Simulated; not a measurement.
# MoSeS: a relaxation, part 2 of 2

Aim: relax the cell and atoms of MoSeS.

DFT PBEsol, scalar-relativistic, plane waves, PAW. The steps go on from the part before.

## Step 3: Full relaxation

The input, input.yaml:

```yaml
crystal:
  lattice:
    - [3.2498074647, 0.0, 0.0]
    - [-1.6249037323, 2.8144158218, 0.0]
    - [0.0, 0.0, 22.1820353282]
  atoms:
    - { symbol: Mo, position: [0.33333333, 0.66666667, 0.15159088] }
    - { symbol: Mo, position: [0.66666667, 0.33333333, 0.4502804] }
    - { symbol: Se, position: [0.33333333, 0.66666667, 0.52593652] }
    - { symbol: Se, position: [0.33333333, 0.66666667, 0.3745676] }
    - { symbol: S, position: [0.66666667, 0.33333333, 0.08254398] }
    - { symbol: S, position: [0.66666667, 0.33333333, 0.22068462] }
basis:
  ecutwfc: 420
kpoints:
  mp_grid: { grid: [12, 12, 2] }
hamiltonian:
  xc: pbesol
scf:
  occupations: { method: gaussian, width: 0.02 }
output:
  forces: true
  stress: true
  eigenvalues: true
  write_density: true
  write_potential: true
  elf: true
  volumetric_format: npy
relax:
  adjacent_minimum: "off"
  f_tol: 0.005
  max_steps: 80
  cell: { stress_tol: 0.05 }
```

Started as:

```bash
> dft run input.yaml --threads 2 --pin off --max-ram 5120MiB --backend cpu --events-out ev --progress --plain --runs-dir out
```

Output:

```text
Warning: RAYON_NUM_THREADS=2 ignored (pool sized by the plan → 2); use --threads N
Engine: dft, aarch64-unknown-linux-gnu
Pseudopotentials: kind: paw
Pseudopotential: Mo, paw, valence charge 14, recommended cutoff 420 eV (normal), Mo.paw
Pseudopotential: Se, paw, valence charge 16, recommended cutoff 420 eV (normal), Se.paw
Pseudopotential: S, paw, valence charge 6, recommended cutoff 420 eV (normal), S.paw
Functional definition: PBEsol
  exchange = pbesol_x
  correlation = pbesol_c
Crystal: 6 atoms, lattice volume = 202.884 Å³
Basis set: ecut = 420 eV, 4035 PW (Γ), exchange–correlation on 48×48×300 points (8 copies of the dense FFT grid, shifted against one another)
Bands: 44, of which v1, the nominal top of the filled ones, is band 36 counted from 1 (35 counted from 0)
Symmetry: 6 space group operations
Space group: P3m1 (ITA 156), of the structure as read, at distance tolerance 5.9e-5 Å
k-points: 38 of 288 (time reversal used)
Non-local potential: Mo, projectors of the file, l = 0: 3, l = 1: 2, l = 2: 2, l = 3: 1
Non-local potential: Se, projectors of the file, l = 0: 2, l = 1: 2, l = 2: 3, l = 3: 1
Non-local potential: S, projectors of the file, l = 0: 2, l = 1: 2, l = 2: 2
PAW form: soft (Blöchl's): semilocal exchange-correlation on the pseudo side does not see the compensation charge
PAW frozen core: Mo, regenerated for the run's functional, and the local potential with it (the file was generated under x = pbe(κ = 0.804, μ = 0.2195149727645171), c = pbe(β = 0.06672455060314922))
PAW frozen core: Se, regenerated for the run's functional, and the local potential with it (the file was generated under x = pbe(κ = 0.804, μ = 0.2195149727645171), c = pbe(β = 0.06672455060314922))
PAW frozen core: S, regenerated for the run's functional, and the local potential with it (the file was generated under x = pbe(κ = 0.804, μ = 0.2195149727645171), c = pbe(β = 0.06672455060314922))
PAW one-centre angular grid: Mo, 590 points (default); XC on 64 Gauss nodes
PAW one-centre angular grid: Se, 590 points (default); XC on 64 Gauss nodes
PAW one-centre angular grid: S, 110 points (default); XC on 64 Gauss nodes
Initial density: superposition of atomic densities (neutral atoms: chi_scale 0, normalization atom), corrected by the library's trained network
Initial wavefunctions: pseudopotential atomic-orbital guess
Functional: x = pbesol(κ = 0.804, μ = 0.12345679012345678), c = pbesol(β = 0.046)
SCF iter   1: F=—  HF=-22418.065010 eV  |F-HF|=—  |Δ(HF+E_count)|=         —  Δρ=5.08e-3  dr2=9.43e-2  ethr=1.77e-3  ⟨swp⟩=10.6  Hψ=7642  notcnv=0
preconditioner: auto → Resta (q_TF=auto, 2.296 Å⁻¹)  ε∞=5.0  [insulator: Δε(μ)=0.815 eV  Ē_g=7.866 eV  σ=0.020 eV  W_gap=1.00  n_scr=34 (ndim 8)  ℏωp=15.6 eV  f_vac=0.423  D(μ)=0.00/eV (n_scr^D=0)  ε∞_Penn≈5.0  vacuum switching on, ρ_ref=4.5e-3 e/Å³]
SCF iter   2: F=—  HF=-22418.060016 eV  |F-HF|=—  |Δ(HF+E_count)|=   4.99e-3  Δρ=2.73e-3  dr2=2.25e-2  ethr=1.31e-4  ⟨swp⟩=2.9  Hψ=2835  notcnv=0  defer=98
SCF iter   3: F=—  HF=-22418.059701 eV  |F-HF|=—  |Δ(HF+E_count)|=   3.15e-4  Δρ=1.59e-3  dr2=3.80e-3  ethr=3.12e-5  ⟨swp⟩=2.0  Hψ=2165  notcnv=0  defer=98
SCF iter   4: F=—  HF=-22418.060511 eV  |F-HF|=—  |Δ(HF+E_count)|=   8.10e-4  Δρ=5.66e-4  dr2=1.15e-3  ethr=5.28e-6  ⟨swp⟩=2.2  Hψ=2408  notcnv=0  defer=98
SCF iter   5: F=—  HF=-22418.060495 eV  |F-HF|=—  |Δ(HF+E_count)|=   1.62e-5  Δρ=1.40e-4  dr2=9.18e-5  ethr=1.60e-6  ⟨swp⟩=2.0  Hψ=1935  notcnv=0  defer=98
SCF iter   6: F=—  HF=-22418.060348 eV  |F-HF|=—  |Δ(HF+E_count)|=   1.47e-4  Δρ=7.00e-5  dr2=2.64e-5  ethr=1.27e-7  ⟨swp⟩=2.0  Hψ=2760  notcnv=0  defer=98
SCF iter   7: F=—  HF=-22418.060347 eV  |F-HF|=—  |Δ(HF+E_count)|=   1.44e-6  Δρ=4.17e-5  dr2=9.28e-6  ethr=3.67e-8  ⟨swp⟩=2.0  Hψ=2063  notcnv=0  defer=98
SCF iter   8: F=—  HF=-22418.060346 eV  |F-HF|=—  |Δ(HF+E_count)|=   9.68e-7  Δρ=1.57e-5  dr2=8.76e-7  ethr=1.29e-8  ⟨swp⟩=2.2  Hψ=2023  notcnv=0  defer=98
SCF iter   9: F=—  HF=-22418.060346 eV  |F-HF|=—  |Δ(HF+E_count)|=   2.80e-7  Δρ=7.33e-6  dr2=2.32e-7  ethr=1.22e-9  ⟨swp⟩=2.5  Hψ=2650  notcnv=0  defer=98
SCF iter  10: F=—  HF=-22418.060346 eV  |F-HF|=—  |Δ(HF+E_count)|=   7.54e-8  Δρ=4.62e-6  dr2=1.34e-7  ethr=1.39e-10  ⟨swp⟩=16.1  Hψ=12668  notcnv=0
SCF iter  11: F=-22418.060346 eV  HF=-22418.060346 eV  |F-HF|=6.29e-9  |Δ(HF+E_count)|=   3.38e-9  Δρ=1.67e-6  dr2=7.31e-9  ethr=1.39e-10  ⟨swp⟩=9.0  Hψ=10513  notcnv=0
SCF 1 converged in 11 iterations: F = -22418.060346 eV  dr2 = 7.31e-9
relax step   1: F+E_penalty+E_count = -22418.06034599 eV  Δ(F+E_penalty+E_count) = +0.000e0 eV  max|allowed force component| = 1.751e-1 eV/Å  Δτ_max = 0.0000 Å  P = -1.829 GPa  Ω = 202.884 Å³  (11 SCF iters, dr2 threshold 1.00e-7 eV, accepted)
[... from here on, the SCF cycles and remarks between the steps are left out ...]
relax step   2: F+E_penalty+E_count = -22418.03129319 eV  Δ(F+E_penalty+E_count) = +2.905e-2 eV  max|allowed force component| = 3.419e-1 eV/Å  Δτ_max = 0.1577 Å  P = +1.379 GPa  Ω = 188.576 Å³  energy of the carried Pulay correction = +8.683e-4 eV  (9 SCF iters, dr2 threshold 6.00e-7 eV, rejected (line search))
relax step   3: F+E_penalty+E_count = -22418.10445625 eV  Δ(F+E_penalty+E_count) = -4.411e-2 eV  max|allowed force component| = 1.065e-1 eV/Å  Δτ_max = 0.0771 Å  P = -0.281 GPa  Ω = 196.658 Å³  energy of the carried Pulay correction = +3.701e-4 eV  (15 SCF iters, accepted)
relax step   4: F+E_penalty+E_count = -22418.10557622 eV  Δ(F+E_penalty+E_count) = -1.120e-3 eV  max|allowed force component| = 3.014e-2 eV/Å  Δτ_max = 0.0393 Å  P = -0.010 GPa  Ω = 195.787 Å³  energy of the carried Pulay correction = +4.228e-4 eV  (8 SCF iters, dr2 threshold 6.00e-7 eV, accepted)
relax step   5: F+E_penalty+E_count = -22418.10565552 eV  Δ(F+E_penalty+E_count) = -7.930e-5 eV  max|allowed force component| = 5.390e-3 eV/Å  Δτ_max = 0.0103 Å  P = -0.000 GPa  Ω = 195.949 Å³  energy of the carried Pulay correction = +4.130e-4 eV  (7 SCF iters, dr2 threshold 5.68e-8 eV, accepted)
relax step   6: F+E_penalty+E_count = -22418.10565724 eV  Δ(F+E_penalty+E_count) = -1.712e-6 eV  max|allowed force component| = 2.954e-4 eV/Å  Δτ_max = 0.0012 Å  P = +0.000 GPa  Ω = 195.959 Å³  energy of the carried Pulay correction = +4.124e-4 eV  (6 SCF iters, dr2 threshold 1.82e-9 eV, accepted)
relax step   7: F+E_penalty+E_count = -22418.10523621 eV  Δ(F+E_penalty+E_count) = +4.210e-4 eV  max|allowed force component| = 2.946e-4 eV/Å  Δτ_max = 0.0000 Å  P = +0.001 GPa  Ω = 195.959 Å³  stress off target by 1.02e-3 GPa  SCF on the basis re-selected at this cell (its energy is not comparable with the rows above)  (6 SCF iters)
basis re-selected at this cell: Δ(F+E_penalty+E_count) = +4.210e-4 eV, ΔP = +0.001 GPa vs the last step (what re-selecting the basis moved, of the pressure what is left beyond the Pulay correction that the steps carried, after the strain that the cell walked since its last selection, with what the two solves' SCF thresholds leave and, on support functions, any second-order correction that the steps lacked; it is no measure of the basis error at this ecutwfc). This SCF's stress stands 1.02e-3 GPa from its target on what of the cell is left free (relax.cell.stress_tol is 5.00e-2 GPa) and its largest allowed force component is 2.95e-4 eV/Å (relax.f_tol is 5.00e-3 eV/Å): within both
WARN: The output density's exchange-correlation potential varies sharply where the density is thin. Do not read a vacuum level from v_tot or v_xc, or from such a field of the output density. On a cell that repeats whose density bears no net charge and no dipole along the vacuum's axis use v_es (v_loc + v_h of the components); under efield.dipole_correction with no amplitude use v_es + v_field, which holds any external_charges[].barrier, or the levels of the report's work_function block, which leave it out; under a non-zero efield.amplitude the vacuum is tilted and has no level; on a cell that repeats and bears such a dipole with no correction it is tilted too, and efield.dipole_correction with no amplitude gives each side of its ramp a level where efield: is served; in a cell that repeats whose density bears a net charge (total_charge, or a fill off its count) it is curved and has none; of a slab under crystal.periodic whose density bears no net charge use v_es, which has a level on each side, short of where the two are joined; of another it falls or rises all the way out and has none; of a slab beside external_charges read slab_vacuum_level instead, which it has where they leave it neutral. The grid or the basis barely resolves most such structure, and the values can differ between equally converged runs; as a rule a tighter scf.convergence.dr2_threshold does not remove it. Where the density itself ripples (under the LDA too) a higher basis.ecutwfc lessens it. The files hold the spikes' plane waves up to the density's cutoff. Files: v_tot_of_output_density and the like, and their columns of v_z.tsv (output.write_potential); v_xc_of_output_density and the like, and their columns of v_comp_z.tsv (output.write_potential_components). Measured: with its Gaussian average of σ = 0.25 Å subtracted twice, the exchange-correlation potential is over 0.1 eV at 369 of the grid points where the equally averaged density (valence and model cores) is under 1e-3 e/Å³, and 0.588 eV at the most among them, at an averaged density of 8.2e-8 e/Å³. The input density's (outcome.potential() and, of a run that writes arrays, v_tot and v_xc) is over 0.1 eV, so measured, at 53 points of its own thin density, 0.153 eV at the most. See output.write_potential in the manual, Limitations
SCF converged after 6 iterations
Free energy (F): -22418.105236 eV
Harris-Foulkes:  -22418.105236 eV  (|F-HF|=5.46e-11)
Internal energy: -22418.105236 eV  (E = F + TS)
E sigma→0 (E₀):  -22418.105236 eV
Fermi energy:    4.854900 eV
--- Per-component energies (eV) ---
  E_band       = -1490.108529
  E_kinetic    = 1336.832301
  E_local      = -52523.356108  (includes V_loc(G=0)·N_el)
  E_nonlocal   = -838.562063
  E_hartree    = 25615.227131
  E_xc         = -766.026065
  E_vxc        = -830.880803  (∫ρ·V_xc dr)
  E_paw        = -11191.626657  (= ΣΔE_a)
  E_vpaw       = 135.404044  (= ΣTr[D̂ρ^β])
  E_aug_tail   = -0.001139  (compensation charges beyond the density's cutoff)
  E_ewald      = 15946.847965
  E_core_change = 2.559398  (= ΣΔE_core)
  E_smearing   = -0.000000  (= −TS)
  E_closure    = -0.000000  (closes the sum)
  Σ components = -22418.105236   (vs F -22418.105236, Δ=0.00e0)
--- Forces (eV/Å), atoms counted from 1 ---
  atom   1  Mo    -0.00000000    -0.00000000    -0.00029458
  atom   2  Mo    -0.00000000    -0.00000000     0.00005784
  atom   3  Se     0.00000000     0.00000000     0.00020885
  atom   4  Se     0.00000000     0.00000000    -0.00024034
  atom   5  S     -0.00000000    -0.00000000     0.00002747
  atom   6  S     -0.00000000    -0.00000000     0.00024109
  max |Σ_I F_I| component: 3.32e-7 eV/Å
--- Stress (GPa, compression-positive) ---
        0.000787       0.000000      -0.000000
        0.000000       0.000787      -0.000000
       -0.000000      -0.000000       0.001020
  P = ⅓ Tr σ = 0.0009 GPa (0.009 kbar)
--- Band table (eV; the first three rows and the last of 38) ---
  k-point 0: bands = ["-57.0081", "-56.2244", "-43.0262", "-43.0262", "-43.0161", "-43.0161", "-42.9880", "-42.9880", "-42.9741", "-42.9741", "-42.9735", "-42.9581", "-31.1724", "-30.9835", "-30.9835", "-30.4780", "-30.1801", "-30.1801", "-10.3498", "-10.1539", "-9.1852", "-8.8976", "-1.9922", "-1.2584", "1.0145", "1.0145", "1.6295", "2.1489", "2.1489", "2.3976", "2.3976", "2.6827", "3.4601", "3.4601", "3.6796", "4.3241", "6.4867", "6.4867", "6.8087", "6.8087", "7.5873", "7.5873", "7.8079", "7.8079"]
[... 3 lines left out ...]
--- Relaxed structure (6 steps of the walk, 5 accepted, 1 SCFs on fresh bases) ---
  F+E_penalty+E_count = -22418.10523621 eV   max|allowed force component| = 2.946e-4 eV/Å   (the final SCF, on the basis selected at the relaxed cell)
  cell:  # Å, volume = 195.9588 Å³
    - [3.202423073805481, -2.8446623154851085e-11, 2.1919684063728834e-19]
    - [-1.6012115368781048, 2.7733797355952174, -6.418528968621712e-19]
    - [1.4961600388861856e-18, -4.195004700722152e-18, 22.06361755203915]
  atoms:
    - { symbol: Mo, position: [0.33333333333333326, 0.6666666666666665, 0.15556696627908398] }
    - { symbol: Mo, position: [0.6666666666666665, 0.3333333333333333, 0.44629505343005416] }
    - { symbol: Se, position: [0.33333333333333326, 0.6666666666666665, 0.5227632026626792] }
    - { symbol: Se, position: [0.33333333333333326, 0.6666666666666665, 0.3697370337819495] }
    - { symbol: S, position: [0.6666666666666665, 0.3333333333333333, 0.0858976912575947] }
    - { symbol: S, position: [0.6666666666666665, 0.3333333333333333, 0.22534405258863816] }
```

Run time: 2.7 min. Hardware: 2 threads of Arm Neoverse V1, shared host; peak memory 0.61 GiB.

The steps of the relaxation:

| step | energy from step 1 (eV/cell) | largest force component (eV/Å) | pressure (GPa) | volume (Å³) |
| --- | --- | --- | --- | --- |
| 1 | 0.0000 | 0.1751 | -1.83 | 202.88 |
| 2 | 0.0291 | 0.3419 | 1.38 | 188.58 |
| 3 | -0.0441 | 0.1065 | -0.28 | 196.66 |
| 4 | -0.0452 | 0.0301 | -0.01 | 195.79 |
| 5 | -0.0453 | 0.0054 | 0.00 | 195.95 |
| 6 | -0.0453 | 0.0003 | 0.00 | 195.96 |
| 7 | -0.0449 | 0.0003 | 0.00 | 195.96 |

Step 1 is the start. Step 7 repeats the geometry before it on a plane-wave basis chosen anew for that cell, so its energy need not be comparable with the rows above. Step 2 was tried and not accepted.

|  | before | after | change |
| --- | --- | --- | --- |
| a (Å) | 3.250 | 3.202 | -1.5 % |
| b (Å) | 3.250 | 3.202 | -1.5 % |
| c (Å) | 22.182 | 22.064 | -0.5 % |
| volume (Å³/atom) | 33.81 | 32.66 | -3.4 % |
| shortest distance (Å) | 2.422 | 2.404 | -0.7 % |
| space group (0.01 Å) | P3m1 | P3m1 | same |

The run keeps the 6 symmetry operations of the start, so it could not have lowered the symmetry.

Density in a lattice plane of the grid's cell (edges 3.20 and 22.06 Å, at 0.333 of the third edge), which holds Mo and S.

Ten even steps from ' ' (0.00 e/Å³) to '@' (6.48 e/Å³):
```
            
            
            
            
            
            
            
            
            
            
      **@@**
            
            
            
      ......
      ......
  ..        
      ......
        ..  
            
```
Columns run along the first of these edges and rows up along the second, over one cell in 6 and 20 even steps from the bottom left corner. Atoms in the plane (fractional): Mo at (0.67, 0.45), S at (0.67, 0.09), S at (0.67, 0.23).

ELF in the same plane.

Ten even steps from ' ' (0.00) to '@' (0.94):
```
            
            
            
            
            
            
            
..--..      
**##**::  ::
******--::::
::--::##--##
++**++::::::
**##**::  ::
  ..    ..  
**  **@@@@@@
++..++%%**%%
::==::::::::
##..**##..##
**  ++@@@@@@
      ==**==
```
Columns run along the first of these edges and rows up along the second, over one cell in 6 and 20 even steps from the bottom left corner. Atoms in the plane (fractional): Mo at (0.67, 0.45), S at (0.67, 0.09), S at (0.67, 0.23).

Both are smooth fields of the valence electrons: close to the nuclei they are not physical.

Outside the cores ELF peaks at 0.96 beside S, off the lines to its neighbours, 0.9 Å from S; 0.89 beside Se, off the lines to its neighbours, 1.0 Å from Se; 0.87 on the S–Mo line, 0.8 Å from S.

## Step 4: The same system, input altered

The input, input.yaml:

```yaml
crystal:
  lattice:
    - [3.2024230738, 0.0, 0.0]
    - [-1.6012115369, 2.7733797356, 0.0]
    - [0.0, 0.0, 22.063617552]
  atoms:
    - { symbol: Mo, position: [0.3333333333, 0.6666666667, 0.1555669663] }
    - { symbol: Mo, position: [0.6666666667, 0.3333333333, 0.4462950534] }
    - { symbol: Se, position: [0.3333333333, 0.6666666667, 0.5227632027] }
    - { symbol: Se, position: [0.3333333333, 0.6666666667, 0.3697370338] }
    - { symbol: S, position: [0.6666666667, 0.3333333333, 0.0858976913] }
    - { symbol: S, position: [0.6666666667, 0.3333333333, 0.2253440526] }
basis:
  ecutwfc: 420
kpoints:
  mp_grid: { grid: [0, 12, 2] }
hamiltonian:
  xc: pbesol
scf:
  occupations: { method: gaussian, width: 0.02 }
  max_iter: 75
output:
  forces: true
  eigenvalues: true
  stress: true
```

Started as:

```bash
> dft run input.yaml --threads 2 --pin off --max-ram 5120MiB --backend cpu --events-out ev --progress --plain --runs-dir out
```

Output:

```text
Error: invalid value for `kpoints.mp_grid.grid`: each dimension must be in 1..=255
```

Run time: 0.15 s. Hardware: 2 threads of Arm Neoverse V1, shared host; peak memory 0.088 GiB.

## Step 5: What went wrong

The run ended at the input check. The line that matters: «invalid value for `kpoints.mp_grid.grid`: each dimension must be in 1..=255»

In the input, kpoints.mp_grid.grid is [0, 12, 2]. The mesh can't be built from what was typed.

What to do: set kpoints.mp_grid.grid to [12, 12, 2].

## Step 6: What came out

This closing draws on all 2 parts. Changes of volume or cell count from the first structure of part 1.

| quantity | value |
| --- | --- |
| relaxed cell | a = 3.202 Å, b = 3.202 Å, c = 22.064 Å, α = 90.00°, β = 90.00°, γ = 120.00° |
| space group (0.01 Å) | P3m1 (No. 156) |
| volume | 32.66 Å³/atom |
| formation energy (elements from runs with the same settings, not shown) | -0.83 eV/atom |
| gap on the mesh | 0.88 eV |
| step 4, run with mp_grid.grid [0, 12, 2] (against step 3) | refused |

In words: The relaxed volume is 3.4 % smaller than at the start. The cell holds empty space of several Å, a single layer or slab in vacuum, so volume, pressure and the long edge depend on that space.

These are semilocal Kohn-Sham gaps, which aren't the measured quantity. Such gaps usually fall short of the measured ones.
